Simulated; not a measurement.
# SiH3Br (singlet): PBE0, B3LYP, wB97M-V over a scan of the distance Br1–H2 along a hydrogen transfer, cc-pVDZ, part 2 of 3

Gaussian basis; cc-pVDZ, all electrons in the functionals. The steps go on from the part before.

### 12 B3LYP, 1.421 Å

in.yaml reads:

```yaml
crystal:
  periodic: [false, false, false]
  atoms:
    - {symbol: Br, position_ang: [-0.915831, 0.015876, 0.000000]}
    - {symbol: H, position_ang: [0.504769, 0.015876, 0.000000]}
    - {symbol: Si, position_ang: [2.373169, 0.015876, 0.000000]}
    - {symbol: H, position_ang: [2.985350, -0.858408, 1.090012]}
    - {symbol: H, position_ang: [2.985350, -0.858408, -1.090012]}
basis:
  gaussian: {orbitals: cc-pVDZ}
magnetization: {spin_polarized: true, initial_magnetization: 0}
hamiltonian: {xc: {name: B3LYP}}
```

Started as:

```bash
$ dft run in.yaml --threads 1 --pin off --events-out ev --progress --plain --max-ram 2393MiB
```

The program printed, shortened:

```text
Functional definition: B3LYP
  name "B3LYP"
  cite "Stephens, Devlin, Chabalowski & Frisch, J. Phys. Chem. 98, 11623 (1994) doi:10.1021/j100096a001"
  cite "Becke, Phys. Rev. A 38, 3098 (1988) doi:10.1103/PhysRevA.38.3098"
  cite "Lee, Yang & Parr, Phys. Rev. B 37, 785 (1988) doi:10.1103/PhysRevB.37.785"
  cite "Vosko, Wilk & Nusair, Can. J. Phys. 58, 1200 (1980) doi:10.1139/p80-159"
[...]
633 factors; integrals over basis functions are off by at most 1.4e-3 eV
[...]
mean field -77971.01098957 eV, -2865.3818032171 hartree, gradient 6.6e-6 eV, S^2 0.000000; 1 other end points of the search recorded, 0 dependent functions left out
reference -77971.01121186 eV, -2865.3818113862 hartree; 26, 26 occupied and 34, 34 virtual orbitals, 633 factors
Total energy: -77971.01121186 eV, -2865.3818113862 hartree
```

It took 3.9 s on 1 thread of Arm Neoverse V2, shared host.

From the report: ⟨S²⟩ of the determinant 0.000 (pure singlet: 0.00).

### 13 B3LYP, 1.482 Å

in.yaml reads:

```yaml
crystal:
  periodic: [false, false, false]
  atoms:
    - {symbol: Br, position_ang: [-0.916388, 0.015876, 0.000000]}
    - {symbol: H, position_ang: [0.565612, 0.015876, 0.000000]}
    - {symbol: Si, position_ang: [2.372612, 0.015876, 0.000000]}
    - {symbol: H, position_ang: [2.984792, -0.858408, 1.090012]}
    - {symbol: H, position_ang: [2.984792, -0.858408, -1.090012]}
basis:
  gaussian: {orbitals: cc-pVDZ}
magnetization: {spin_polarized: true, initial_magnetization: 0}
hamiltonian: {xc: {name: B3LYP}}
```

Same command.

The program printed, shortened:

```text
Functional definition: B3LYP
  name "B3LYP"
  cite "Stephens, Devlin, Chabalowski & Frisch, J. Phys. Chem. 98, 11623 (1994) doi:10.1021/j100096a001"
  cite "Becke, Phys. Rev. A 38, 3098 (1988) doi:10.1103/PhysRevA.38.3098"
  cite "Lee, Yang & Parr, Phys. Rev. B 37, 785 (1988) doi:10.1103/PhysRevB.37.785"
  cite "Vosko, Wilk & Nusair, Can. J. Phys. 58, 1200 (1980) doi:10.1139/p80-159"
[...]
630 factors; integrals over basis functions are off by at most 1.4e-3 eV
[...]
mean field -77971.05930691 eV, -2865.3835788469 hartree, gradient 6.7e-6 eV, S^2 0.000000; 1 other end points of the search recorded, 0 dependent functions left out
reference -77971.05952857 eV, -2865.3835869926 hartree; 26, 26 occupied and 34, 34 virtual orbitals, 630 factors
Total energy: -77971.05952857 eV, -2865.3835869926 hartree
```

Wall time 3.5 s (1 thread of Arm Neoverse V2, shared host).

From the report: ⟨S²⟩ of the determinant 0.000 (pure singlet: 0.00).

From 1.421 Å: -0.048 eV.

### 14 B3LYP, 1.543 Å

in.yaml reads:

```yaml
crystal:
  periodic: [false, false, false]
  atoms:
    - {symbol: Br, position_ang: [-0.916942, 0.015876, 0.000000]}
    - {symbol: H, position_ang: [0.626058, 0.015876, 0.000000]}
    - {symbol: Si, position_ang: [2.372058, 0.015876, 0.000000]}
    - {symbol: H, position_ang: [2.984238, -0.858408, 1.090012]}
    - {symbol: H, position_ang: [2.984238, -0.858408, -1.090012]}
basis:
  gaussian: {orbitals: cc-pVDZ}
magnetization: {spin_polarized: true, initial_magnetization: 0}
hamiltonian: {xc: {name: B3LYP}}
```

Launched as before.

The program printed, shortened:

```text
Functional definition: B3LYP
  name "B3LYP"
  cite "Stephens, Devlin, Chabalowski & Frisch, J. Phys. Chem. 98, 11623 (1994) doi:10.1021/j100096a001"
  cite "Becke, Phys. Rev. A 38, 3098 (1988) doi:10.1103/PhysRevA.38.3098"
  cite "Lee, Yang & Parr, Phys. Rev. B 37, 785 (1988) doi:10.1103/PhysRevB.37.785"
  cite "Vosko, Wilk & Nusair, Can. J. Phys. 58, 1200 (1980) doi:10.1139/p80-159"
[...]
630 factors; integrals over basis functions are off by at most 1.4e-3 eV
[...]
mean field -77971.05270945 eV, -2865.3833363946 hartree, gradient 7.8e-6 eV, S^2 0.000000; 1 other end points of the search recorded, 0 dependent functions left out
reference -77971.05293040 eV, -2865.3833445145 hartree; 26, 26 occupied and 34, 34 virtual orbitals, 630 factors
Total energy: -77971.05293040 eV, -2865.3833445145 hartree
```

It took 3.9 s on 1 thread of Arm Neoverse V2, shared host.

From the report: ⟨S²⟩ of the determinant 0.000 (pure singlet: 0.00).

From 1.421 Å: -0.042 eV.

### 15 B3LYP, 1.604 Å

in.yaml reads:

```yaml
crystal:
  periodic: [false, false, false]
  atoms:
    - {symbol: Br, position_ang: [-0.917496, 0.015876, 0.000000]}
    - {symbol: H, position_ang: [0.686504, 0.015876, 0.000000]}
    - {symbol: Si, position_ang: [2.371504, 0.015876, 0.000000]}
    - {symbol: H, position_ang: [2.983685, -0.858408, 1.090012]}
    - {symbol: H, position_ang: [2.983684, -0.858408, -1.090012]}
basis:
  gaussian: {orbitals: cc-pVDZ}
magnetization: {spin_polarized: true, initial_magnetization: 0}
hamiltonian: {xc: {name: B3LYP}}
```

Launched as before.

The program printed, shortened:

```text
Functional definition: B3LYP
  name "B3LYP"
  cite "Stephens, Devlin, Chabalowski & Frisch, J. Phys. Chem. 98, 11623 (1994) doi:10.1021/j100096a001"
  cite "Becke, Phys. Rev. A 38, 3098 (1988) doi:10.1103/PhysRevA.38.3098"
  cite "Lee, Yang & Parr, Phys. Rev. B 37, 785 (1988) doi:10.1103/PhysRevB.37.785"
  cite "Vosko, Wilk & Nusair, Can. J. Phys. 58, 1200 (1980) doi:10.1139/p80-159"
[...]
630 factors; integrals over basis functions are off by at most 1.6e-3 eV
[...]
mean field -77971.00865130 eV, -2865.3817172875 hartree, gradient 4.9e-6 eV, S^2 0.000000; 1 other end points of the search recorded, 0 dependent functions left out
reference -77971.00887149 eV, -2865.3817253794 hartree; 26, 26 occupied and 34, 34 virtual orbitals, 630 factors
Total energy: -77971.00887149 eV, -2865.3817253794 hartree
```

It took 4.4 s on 1 thread of Arm Neoverse V2, shared host.

From the report: ⟨S²⟩ of the determinant 0.000 (pure singlet: 0.00).

From 1.421 Å: +0.002 eV.

### 16 B3LYP, 1.665 Å

in.yaml reads:

```yaml
crystal:
  periodic: [false, false, false]
  atoms:
    - {symbol: Br, position_ang: [-0.918050, 0.015876, 0.000000]}
    - {symbol: H, position_ang: [0.746950, 0.015876, 0.000000]}
    - {symbol: Si, position_ang: [2.370950, 0.015876, 0.000000]}
    - {symbol: H, position_ang: [2.983131, -0.858408, 1.090012]}
    - {symbol: H, position_ang: [2.983131, -0.858408, -1.090012]}
basis:
  gaussian: {orbitals: cc-pVDZ}
magnetization: {spin_polarized: true, initial_magnetization: 0}
hamiltonian: {xc: {name: B3LYP}}
```

The command is unchanged.

The program printed, shortened:

```text
Functional definition: B3LYP
  name "B3LYP"
  cite "Stephens, Devlin, Chabalowski & Frisch, J. Phys. Chem. 98, 11623 (1994) doi:10.1021/j100096a001"
  cite "Becke, Phys. Rev. A 38, 3098 (1988) doi:10.1103/PhysRevA.38.3098"
  cite "Lee, Yang & Parr, Phys. Rev. B 37, 785 (1988) doi:10.1103/PhysRevB.37.785"
  cite "Vosko, Wilk & Nusair, Can. J. Phys. 58, 1200 (1980) doi:10.1139/p80-159"
[...]
630 factors; integrals over basis functions are off by at most 1.8e-3 eV
[...]
mean field -77970.93787421 eV, -2865.3791162775 hartree, gradient 3.4e-6 eV, S^2 0.080131; 3 other end points of the search recorded, 0 dependent functions left out
reference -77970.93809337 eV, -2865.3791243313 hartree; 26, 26 occupied and 34, 34 virtual orbitals, 630 factors
Total energy: -77970.93809337 eV, -2865.3791243313 hartree
```

It took 7 s on 1 thread of Arm Neoverse V2, shared host.

From the report: ⟨S²⟩ of the determinant 0.080 (pure singlet: 0.00).

From 1.421 Å: +0.073 eV.

### 17 B3LYP, 1.727 Å

in.yaml reads:

```yaml
crystal:
  periodic: [false, false, false]
  atoms:
    - {symbol: Br, position_ang: [-0.918613, 0.015876, 0.000000]}
    - {symbol: H, position_ang: [0.808387, 0.015876, 0.000000]}
    - {symbol: Si, position_ang: [2.370387, 0.015876, 0.000000]}
    - {symbol: H, position_ang: [2.982568, -0.858408, 1.090012]}
    - {symbol: H, position_ang: [2.982568, -0.858408, -1.090012]}
basis:
  gaussian: {orbitals: cc-pVDZ}
magnetization: {spin_polarized: true, initial_magnetization: 0}
hamiltonian: {xc: {name: B3LYP}}
```

Same command.

The program printed, shortened:

```text
Functional definition: B3LYP
  name "B3LYP"
  cite "Stephens, Devlin, Chabalowski & Frisch, J. Phys. Chem. 98, 11623 (1994) doi:10.1021/j100096a001"
  cite "Becke, Phys. Rev. A 38, 3098 (1988) doi:10.1103/PhysRevA.38.3098"
  cite "Lee, Yang & Parr, Phys. Rev. B 37, 785 (1988) doi:10.1103/PhysRevB.37.785"
  cite "Vosko, Wilk & Nusair, Can. J. Phys. 58, 1200 (1980) doi:10.1139/p80-159"
[...]
629 factors; integrals over basis functions are off by at most 2.0e-3 eV
[...]
mean field -77970.84978773 eV, -2865.3758791588 hartree, gradient 2.4e-5 eV, S^2 0.220626; 3 other end points of the search recorded, 0 dependent functions left out
reference -77970.85000561 eV, -2865.3758871657 hartree; 26, 26 occupied and 34, 34 virtual orbitals, 629 factors
Total energy: -77970.85000561 eV, -2865.3758871657 hartree
```

It took 6.5 s on 1 thread of Arm Neoverse V2, shared host.

From the report: ⟨S²⟩ of the determinant 0.221 (pure singlet: 0.00).

From 1.421 Å: +0.161 eV.

### 18 B3LYP, 1.788 Å

in.yaml reads:

```yaml
crystal:
  periodic: [false, false, false]
  atoms:
    - {symbol: Br, position_ang: [-0.919166, 0.015876, 0.000000]}
    - {symbol: H, position_ang: [0.868834, 0.015876, 0.000000]}
    - {symbol: Si, position_ang: [2.369834, 0.015876, 0.000000]}
    - {symbol: H, position_ang: [2.982014, -0.858408, 1.090012]}
    - {symbol: H, position_ang: [2.982014, -0.858408, -1.090012]}
basis:
  gaussian: {orbitals: cc-pVDZ}
magnetization: {spin_polarized: true, initial_magnetization: 0}
hamiltonian: {xc: {name: B3LYP}}
```

Launched as before.

The program printed, shortened:

```text
Functional definition: B3LYP
  name "B3LYP"
  cite "Stephens, Devlin, Chabalowski & Frisch, J. Phys. Chem. 98, 11623 (1994) doi:10.1021/j100096a001"
  cite "Becke, Phys. Rev. A 38, 3098 (1988) doi:10.1103/PhysRevA.38.3098"
  cite "Lee, Yang & Parr, Phys. Rev. B 37, 785 (1988) doi:10.1103/PhysRevB.37.785"
  cite "Vosko, Wilk & Nusair, Can. J. Phys. 58, 1200 (1980) doi:10.1139/p80-159"
[...]
631 factors; integrals over basis functions are off by at most 1.2e-3 eV
[...]
mean field -77970.74390706 eV, -2865.3719881162 hartree, gradient 3.1e-5 eV, S^2 0.345643; 5 other end points of the search recorded, 0 dependent functions left out
reference -77970.74412392 eV, -2865.3719960855 hartree; 26, 26 occupied and 34, 34 virtual orbitals, 631 factors
Total energy: -77970.74412392 eV, -2865.3719960855 hartree
```

Wall time 6 s (1 thread of Arm Neoverse V2, shared host).

From the report: ⟨S²⟩ of the determinant 0.346 (pure singlet: 0.00).

From 1.421 Å: +0.267 eV.

### 19 B3LYP, 1.849 Å

in.yaml reads:

```yaml
crystal:
  periodic: [false, false, false]
  atoms:
    - {symbol: Br, position_ang: [-0.919720, 0.015876, 0.000000]}
    - {symbol: H, position_ang: [0.929280, 0.015876, 0.000000]}
    - {symbol: Si, position_ang: [2.369280, 0.015876, 0.000000]}
    - {symbol: H, position_ang: [2.981460, -0.858408, 1.090012]}
    - {symbol: H, position_ang: [2.981460, -0.858408, -1.090012]}
basis:
  gaussian: {orbitals: cc-pVDZ}
magnetization: {spin_polarized: true, initial_magnetization: 0}
hamiltonian: {xc: {name: B3LYP}}
```

Same command.

The program printed, shortened:

```text
Functional definition: B3LYP
  name "B3LYP"
  cite "Stephens, Devlin, Chabalowski & Frisch, J. Phys. Chem. 98, 11623 (1994) doi:10.1021/j100096a001"
  cite "Becke, Phys. Rev. A 38, 3098 (1988) doi:10.1103/PhysRevA.38.3098"
  cite "Lee, Yang & Parr, Phys. Rev. B 37, 785 (1988) doi:10.1103/PhysRevB.37.785"
  cite "Vosko, Wilk & Nusair, Can. J. Phys. 58, 1200 (1980) doi:10.1139/p80-159"
[...]
631 factors; integrals over basis functions are off by at most 1.3e-3 eV
[...]
mean field -77970.60499809 eV, -2865.3668833057 hartree, gradient 2.0e-5 eV, S^2 0.448245; 6 other end points of the search recorded, 0 dependent functions left out
reference -77970.60521426 eV, -2865.3668912497 hartree; 26, 26 occupied and 34, 34 virtual orbitals, 631 factors
Total energy: -77970.60521426 eV, -2865.3668912497 hartree
```

Wall time 7.5 s (1 thread of Arm Neoverse V2, shared host).

From the report: ⟨S²⟩ of the determinant 0.448 (pure singlet: 0.00).

From 1.421 Å: +0.406 eV.

### 20 wB97M-V, 1.321 Å

in.yaml reads:

```yaml
crystal:
  periodic: [false, false, false]
  atoms:
    - {symbol: Br, position_ang: [-0.914926, 0.015876, 0.000000]}
    - {symbol: H, position_ang: [0.406074, 0.015876, 0.000000]}
    - {symbol: Si, position_ang: [2.374074, 0.015876, 0.000000]}
    - {symbol: H, position_ang: [2.986254, -0.858408, 1.090012]}
    - {symbol: H, position_ang: [2.986254, -0.858408, -1.090012]}
basis:
  gaussian: {orbitals: cc-pVDZ}
magnetization: {spin_polarized: true, initial_magnetization: 0}
hamiltonian: {xc: {name: wB97M-V}}
output: {forces: true, orbitals: {seedname: orbitals}}
```

The command is unchanged.

The program printed, shortened:

```text
Functional definition: wB97M-V
  name "wB97M-V"
  cite "Mardirossian & Head-Gordon, J. Chem. Phys. 144, 214110 (2016) doi:10.1063/1.4952647"
  cite "Becke, J. Chem. Phys. 107, 8554 (1997) doi:10.1063/1.475007"
  cite "Vydrov & Van Voorhis, J. Chem. Phys. 133, 244103 (2010) doi:10.1063/1.3521275"
  # Of w^i u^j: cxij and so on, Table III.
[...]
  gx(w, u) = 1 - cx + cx01*u + cx10*w
[...]
Atom 1 at     0.406074     0.015876     0.000000 Å, force     3.734215     0.372480     0.000000 eV/Å
Atom 2 at     2.374074     0.015876     0.000000 Å, force     1.167224    -0.104476    -0.000000 eV/Å
Atom 3 at     2.986254    -0.858408     1.090012 Å, force    -0.046878    -0.008517     0.084969 eV/Å
Atom 4 at     2.986254    -0.858408    -1.090012 Å, force    -0.046878    -0.008517    -0.084969 eV/Å
Dipole moment:     0.278918     0.016409    -0.000000 e Å
```

It took 14 s on 1 thread of Arm Neoverse V2, shared host; peak memory 0.26 GiB.

From the report: ⟨S²⟩ of the determinant 0.000 (pure singlet: 0.00).

### 21 wB97M-V, 1.421 Å

in.yaml reads:

```yaml
crystal:
  periodic: [false, false, false]
  atoms:
    - {symbol: Br, position_ang: [-0.915831, 0.015876, 0.000000]}
    - {symbol: H, position_ang: [0.504769, 0.015876, 0.000000]}
    - {symbol: Si, position_ang: [2.373169, 0.015876, 0.000000]}
    - {symbol: H, position_ang: [2.985350, -0.858408, 1.090012]}
    - {symbol: H, position_ang: [2.985350, -0.858408, -1.090012]}
basis:
  gaussian: {orbitals: cc-pVDZ}
magnetization: {spin_polarized: true, initial_magnetization: 0}
hamiltonian: {xc: {name: wB97M-V}}
output: {orbitals: {seedname: orbitals}}
```

Same command.

The program printed, shortened:

```text
Functional definition: wB97M-V
  name "wB97M-V"
  cite "Mardirossian & Head-Gordon, J. Chem. Phys. 144, 214110 (2016) doi:10.1063/1.4952647"
  cite "Becke, J. Chem. Phys. 107, 8554 (1997) doi:10.1063/1.475007"
  cite "Vydrov & Van Voorhis, J. Chem. Phys. 133, 244103 (2010) doi:10.1063/1.3521275"
  # Of w^i u^j: cxij and so on, Table III.
[...]
  gx(w, u) = 1 - cx + cx01*u + cx10*w
[...]
633 factors; integrals over basis functions are off by at most 1.4e-3 eV
173 factors; integrals over basis functions are off by at most 9.6e-6 eV
[...]
mean field -77964.63756409 eV, -2865.1475841509 hartree, gradient 2.7e-5 eV, S^2 0.000000; 1 other end points of the search recorded, 0 dependent functions left out
reference -77964.63759941 eV, -2865.1475854489 hartree; 26, 26 occupied and 34, 34 virtual orbitals, 633 factors
Total energy: -77964.63759941 eV, -2865.1475854489 hartree
```

Wall time 16 s (1 thread of Arm Neoverse V2, shared host); peak memory 0.27 GiB.

From the report: ⟨S²⟩ of the determinant 0.000 (pure singlet: 0.00).

### 22 wB97M-V, 1.482 Å

in.yaml reads:

```yaml
crystal:
  periodic: [false, false, false]
  atoms:
    - {symbol: Br, position_ang: [-0.916388, 0.015876, 0.000000]}
    - {symbol: H, position_ang: [0.565612, 0.015876, 0.000000]}
    - {symbol: Si, position_ang: [2.372612, 0.015876, 0.000000]}
    - {symbol: H, position_ang: [2.984792, -0.858408, 1.090012]}
    - {symbol: H, position_ang: [2.984792, -0.858408, -1.090012]}
basis:
  gaussian: {orbitals: cc-pVDZ}
magnetization: {spin_polarized: true, initial_magnetization: 0}
hamiltonian: {xc: {name: wB97M-V}}
output: {orbitals: {seedname: orbitals}}
```

The command is unchanged.

The program printed, shortened:

```text
Functional definition: wB97M-V
  name "wB97M-V"
  cite "Mardirossian & Head-Gordon, J. Chem. Phys. 144, 214110 (2016) doi:10.1063/1.4952647"
  cite "Becke, J. Chem. Phys. 107, 8554 (1997) doi:10.1063/1.475007"
  cite "Vydrov & Van Voorhis, J. Chem. Phys. 133, 244103 (2010) doi:10.1063/1.3521275"
  # Of w^i u^j: cxij and so on, Table III.
[...]
  gx(w, u) = 1 - cx + cx01*u + cx10*w
[...]
630 factors; integrals over basis functions are off by at most 1.4e-3 eV
173 factors; integrals over basis functions are off by at most 8.5e-6 eV
[...]
mean field -77964.63990515 eV, -2865.1476701832 hartree, gradient 3.0e-5 eV, S^2 0.000000; 1 other end points of the search recorded, 0 dependent functions left out
reference -77964.63994047 eV, -2865.1476714814 hartree; 26, 26 occupied and 34, 34 virtual orbitals, 630 factors
Total energy: -77964.63994047 eV, -2865.1476714814 hartree
```

Wall time 14 s (1 thread of Arm Neoverse V2, shared host); peak memory 0.26 GiB.

From the report: ⟨S²⟩ of the determinant 0.000 (pure singlet: 0.00).

From 1.421 Å: -0.002 eV.

### 23 wB97M-V, 1.543 Å

in.yaml reads:

```yaml
crystal:
  periodic: [false, false, false]
  atoms:
    - {symbol: Br, position_ang: [-0.916942, 0.015876, 0.000000]}
    - {symbol: H, position_ang: [0.626058, 0.015876, 0.000000]}
    - {symbol: Si, position_ang: [2.372058, 0.015876, 0.000000]}
    - {symbol: H, position_ang: [2.984238, -0.858408, 1.090012]}
    - {symbol: H, position_ang: [2.984238, -0.858408, -1.090012]}
basis:
  gaussian: {orbitals: cc-pVDZ}
magnetization: {spin_polarized: true, initial_magnetization: 0}
hamiltonian: {xc: {name: wB97M-V}}
output: {orbitals: {seedname: orbitals}}
```

Launched as before.

The program printed, shortened:

```text
Functional definition: wB97M-V
  name "wB97M-V"
  cite "Mardirossian & Head-Gordon, J. Chem. Phys. 144, 214110 (2016) doi:10.1063/1.4952647"
  cite "Becke, J. Chem. Phys. 107, 8554 (1997) doi:10.1063/1.475007"
  cite "Vydrov & Van Voorhis, J. Chem. Phys. 133, 244103 (2010) doi:10.1063/1.3521275"
  # Of w^i u^j: cxij and so on, Table III.
[...]
  gx(w, u) = 1 - cx + cx01*u + cx10*w
[...]
630 factors; integrals over basis functions are off by at most 1.4e-3 eV
173 factors; integrals over basis functions are off by at most 9.4e-6 eV
[...]
mean field -77964.58362380 eV, -2865.1456018819 hartree, gradient 1.1e-5 eV, S^2 0.000000; 1 other end points of the search recorded, 0 dependent functions left out
reference -77964.58365913 eV, -2865.1456031803 hartree; 26, 26 occupied and 34, 34 virtual orbitals, 630 factors
Total energy: -77964.58365913 eV, -2865.1456031803 hartree
```

Wall time 18 s (1 thread of Arm Neoverse V2, shared host); peak memory 0.27 GiB.

From the report: ⟨S²⟩ of the determinant 0.000 (pure singlet: 0.00).

From 1.421 Å: +0.054 eV.

### 24 wB97M-V, 1.604 Å

in.yaml reads:

```yaml
crystal:
  periodic: [false, false, false]
  atoms:
    - {symbol: Br, position_ang: [-0.917496, 0.015876, 0.000000]}
    - {symbol: H, position_ang: [0.686504, 0.015876, 0.000000]}
    - {symbol: Si, position_ang: [2.371504, 0.015876, 0.000000]}
    - {symbol: H, position_ang: [2.983685, -0.858408, 1.090012]}
    - {symbol: H, position_ang: [2.983684, -0.858408, -1.090012]}
basis:
  gaussian: {orbitals: cc-pVDZ}
magnetization: {spin_polarized: true, initial_magnetization: 0}
hamiltonian: {xc: {name: wB97M-V}}
output: {forces: true, orbitals: {seedname: orbitals}}
```

Launched as before.

The program printed, shortened:

```text
Functional definition: wB97M-V
  name "wB97M-V"
  cite "Mardirossian & Head-Gordon, J. Chem. Phys. 144, 214110 (2016) doi:10.1063/1.4952647"
  cite "Becke, J. Chem. Phys. 107, 8554 (1997) doi:10.1063/1.475007"
  cite "Vydrov & Van Voorhis, J. Chem. Phys. 133, 244103 (2010) doi:10.1063/1.3521275"
  # Of w^i u^j: cxij and so on, Table III.
[...]
  gx(w, u) = 1 - cx + cx01*u + cx10*w
[...]
Atom 1 at     0.686504     0.015876     0.000000 Å, force    -1.830121     0.743643     0.000000 eV/Å
Atom 2 at     2.371504     0.015876     0.000000 Å, force     1.449729    -0.847060    -0.000000 eV/Å
Atom 3 at     2.983685    -0.858408     1.090012 Å, force    -0.086944     0.223676     0.098828 eV/Å
Atom 4 at     2.983684    -0.858408    -1.090012 Å, force    -0.086944     0.223676    -0.098828 eV/Å
Dipole moment:     0.564655     0.062629    -0.000000 e Å
```

Wall time 22 s (1 thread of Arm Neoverse V2, shared host); peak memory 0.28 GiB.

From the report: ⟨S²⟩ of the determinant 0.000 (pure singlet: 0.00).

From 1.421 Å: +0.150 eV.

### 25 wB97M-V, 1.665 Å

in.yaml reads:

```yaml
crystal:
  periodic: [false, false, false]
  atoms:
    - {symbol: Br, position_ang: [-0.918050, 0.015876, 0.000000]}
    - {symbol: H, position_ang: [0.746950, 0.015876, 0.000000]}
    - {symbol: Si, position_ang: [2.370950, 0.015876, 0.000000]}
    - {symbol: H, position_ang: [2.983131, -0.858408, 1.090012]}
    - {symbol: H, position_ang: [2.983131, -0.858408, -1.090012]}
basis:
  gaussian: {orbitals: cc-pVDZ}
magnetization: {spin_polarized: true, initial_magnetization: 0}
hamiltonian: {xc: {name: wB97M-V}}
output: {forces: true, orbitals: {seedname: orbitals}}
```

Launched as before.

The program printed, shortened:

```text
Functional definition: wB97M-V
  name "wB97M-V"
  cite "Mardirossian & Head-Gordon, J. Chem. Phys. 144, 214110 (2016) doi:10.1063/1.4952647"
  cite "Becke, J. Chem. Phys. 107, 8554 (1997) doi:10.1063/1.475007"
  cite "Vydrov & Van Voorhis, J. Chem. Phys. 133, 244103 (2010) doi:10.1063/1.3521275"
  # Of w^i u^j: cxij and so on, Table III.
[...]
  gx(w, u) = 1 - cx + cx01*u + cx10*w
[...]
Atom 1 at     0.746950     0.015876     0.000000 Å, force    -2.095887     0.812231     0.000000 eV/Å
Atom 2 at     2.370950     0.015876     0.000000 Å, force     1.622126    -1.085262    -0.000000 eV/Å
Atom 3 at     2.983131    -0.858408     1.090012 Å, force    -0.113896     0.309678     0.114853 eV/Å
Atom 4 at     2.983131    -0.858408    -1.090012 Å, force    -0.113896     0.309678    -0.114853 eV/Å
Dipole moment:     0.630548     0.077177    -0.000000 e Å
```

Run time: 37 s. Hardware: 1 thread of Arm Neoverse V2, shared host; peak memory 0.29 GiB.

From the report: ⟨S²⟩ of the determinant 0.069 (pure singlet: 0.00).

From 1.421 Å: +0.274 eV.

[end of part 2 of 3]
